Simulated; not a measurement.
**LuZn (Pm-3m): equation of state with a fit in Python**

The task is an equation of state with a fit, for LuZn (Pm-3m).

Program: an electronic-structure code, driven from Python. Level of theory: DFT PBEsol, plane waves, PAW. These are calculated values, not measurements.

**1. The structure**

Symmetry: Pm-3m, No. 221, cubic system. The conventional cell has a = 3.491 Å, b = 3.491 Å, c = 3.491 Å, α = 90.00°, β = 90.00°, γ = 90.00°. Around Lu (site symmetry m-3m) lie 8 Zn at 3.02 Å. Around Zn (site symmetry m-3m) lie 8 Lu at 3.02 Å.

The script holds or builds the structure itself.

**2. The code**

File eos_luzn.py:

```python
"""Equation of state of LuZn."""

import dft as az
from ase.eos import EquationOfState
from ase.units import GPa
import numpy as np

VECTORS = np.array([
    [3.491, 0.0, 0.0],
    [0.0, 3.491, 0.0],
    [0.0, 0.0, 3.491],
])
SITES = [
    ("Lu", (0.0, 0.0, 0.0)),
    ("Zn", (0.5, 0.5, 0.5)),
]


def build(cell):
    crystal = az.Crystal(lattice=az.Lattice.of(cell))
    for symbol, position in SITES:
        crystal = crystal.atom(symbol, position)
    return crystal

# scale the volume, keep shape and fractions
volumes, energies, pressures = [], [], []
for scale in np.linspace(0.88, 1.12, 7):
    cell = VECTORS * scale ** (1 / 3)
    model = build(cell).calculation()
    model = model.functional("PBEsol").occupations("Fermi-Dirac", width=0.15)
    model = model.basis(500).kpoints(8, 8, 8)
    model = model.stress()
    rep = model.run(threads=1).report
    volumes.append(abs(np.linalg.det(cell)) / len(SITES))
    energies.append(rep["free_energy_ev"] / len(SITES))
    pressures.append(np.trace(rep["stress_gpa"]) / 3)
    print(f"V = {volumes[-1]:8.4f} A^3/atom  F = {energies[-1]:.5f} eV/atom  P = {pressures[-1]:8.3f} GPa")

eos = EquationOfState(volumes, energies, eos="murnaghan")
v0, e0, bulk = eos.fit()
print(f"V0 = {v0:.4f} A^3/atom, E0 = {e0:.5f} eV/atom, B = {bulk / GPa:.1f} GPa")
eos.plot("eos.png")
```

**3. The input behind the calls**

The engine receives this input (first run):

```yaml
crystal:
  lattice:
    - [3.345369344201236, 0.0, 0.0]
    - [0.0, 3.345369344201236, 0.0]
    - [0.0, 0.0, 3.345369344201236]
  atoms:
    - { symbol: Lu, position: [0.0, 0.0, 0.0] }
    - { symbol: Zn, position: [0.5, 0.5, 0.5] }
basis:
  ecutwfc: 500.0
kpoints:
  mp_grid:
    grid: [8, 8, 8]
hamiltonian:
  xc: pbesol
scf:
  occupations:
    method: fermi_dirac
    width: 0.15
output:
  stress: true
```

**4. Running it**

Command:

```
python eos_luzn.py
```

The log of the run:

```text
V =  18.7198 A^3/atom  F = -8946.53425 eV/atom  P =    6.483 GPa
V =  19.5707 A^3/atom  F = -8946.55742 eV/atom  P =    2.391 GPa
V =  20.4216 A^3/atom  F = -8946.56106 eV/atom  P =   -0.900 GPa
V =  21.2725 A^3/atom  F = -8946.54900 eV/atom  P =   -3.547 GPa
V =  22.1235 A^3/atom  F = -8946.52431 eV/atom  P =   -5.674 GPa
V =  22.9744 A^3/atom  F = -8946.48948 eV/atom  P =   -7.379 GPa
V =  23.8253 A^3/atom  F = -8946.44655 eV/atom  P =   -8.738 GPa
V0 = 20.1652 A^3/atom, E0 = -8946.56178 eV/atom, B = 74.4 GPa
```

Run time: 18 s. Hardware: 1 thread of Intel Xeon Platinum 8375C at 2.90GHz (Ice Lake), shared host; peak memory 0.46 GiB.

**5. Inputs of later runs**

The engine's inputs for some of the other runs:

Run 2, against run 1:

```diff
@@ -3,3 +3,3 @@
-    - [3.345369344201236, 0.0, 0.0]
-    - [0.0, 3.345369344201236, 0.0]
-    - [0.0, 0.0, 3.345369344201236]
+    - [3.395307592330026, 0.0, 0.0]
+    - [0.0, 3.395307592330026, 0.0]
+    - [0.0, 0.0, 3.395307592330026]
```

Run 4, against run 1:

```diff
@@ -3,3 +3,3 @@
-    - [3.345369344201236, 0.0, 0.0]
-    - [0.0, 3.345369344201236, 0.0]
-    - [0.0, 0.0, 3.345369344201236]
+    - [3.491, 0.0, 0.0]
+    - [0.0, 3.491, 0.0]
+    - [0.0, 0.0, 3.491]
```

Run 7, against run 1:

```diff
@@ -3,3 +3,3 @@
-    - [3.345369344201236, 0.0, 0.0]
-    - [0.0, 3.345369344201236, 0.0]
-    - [0.0, 0.0, 3.345369344201236]
+    - [3.625399381912441, 0.0, 0.0]
+    - [0.0, 3.625399381912441, 0.0]
+    - [0.0, 0.0, 3.625399381912441]
```

**6. Run by run**

One row for each of the 7 runs:

```tsv
run	volume (Å³/atom)	energy from run 3 (meV/atom)	pressure (GPa)	SCF cycles	CPU time (s)
1	18.720	26.81	6.48	8	1.9
2	19.571	3.64	2.39	7	1.8
3	20.422	0.00	-0.90	8	1.8
4	21.273	12.06	-3.55	8	2
5	22.123	36.75	-5.67	9	2.3
6	22.974	71.58	-7.38	9	2.4
7	23.825	114.51	-8.74	9	2.7
```

Energies are free energies F = E - TS of the smeared occupations. 

**7. Summary of results**

```
                      quantity            value
                 runs compared                7
               range of energy  114.51 meV/atom
lowest point, volume (Å³/atom)           20.422
      equilibrium volume (fit)    20.17 Å³/atom
            bulk modulus (fit)           74 GPa
```

**Reading.** A third-order Birch-Murnaghan fit through the 7 points (the script's own form differs a little) has its minimum at 20.17 Å³ an atom, 5.2 % below the typed cell, with a bulk modulus of 74 GPa and dB/dP = 4.2. From that minimum the energy rises by 27.5 meV an atom on the compressed side and 115.2 meV on the expanded side. What to keep in mind:
- The mesh is modest for a metal, so energies can be off by several to tens of meV an atom and pressures by half a GPa or more; differences at equal mesh fare better.
- A Fermi-Dirac width this large means warm electrons, whose thermal share enters the free energy.
- Pressure is positive in compression.
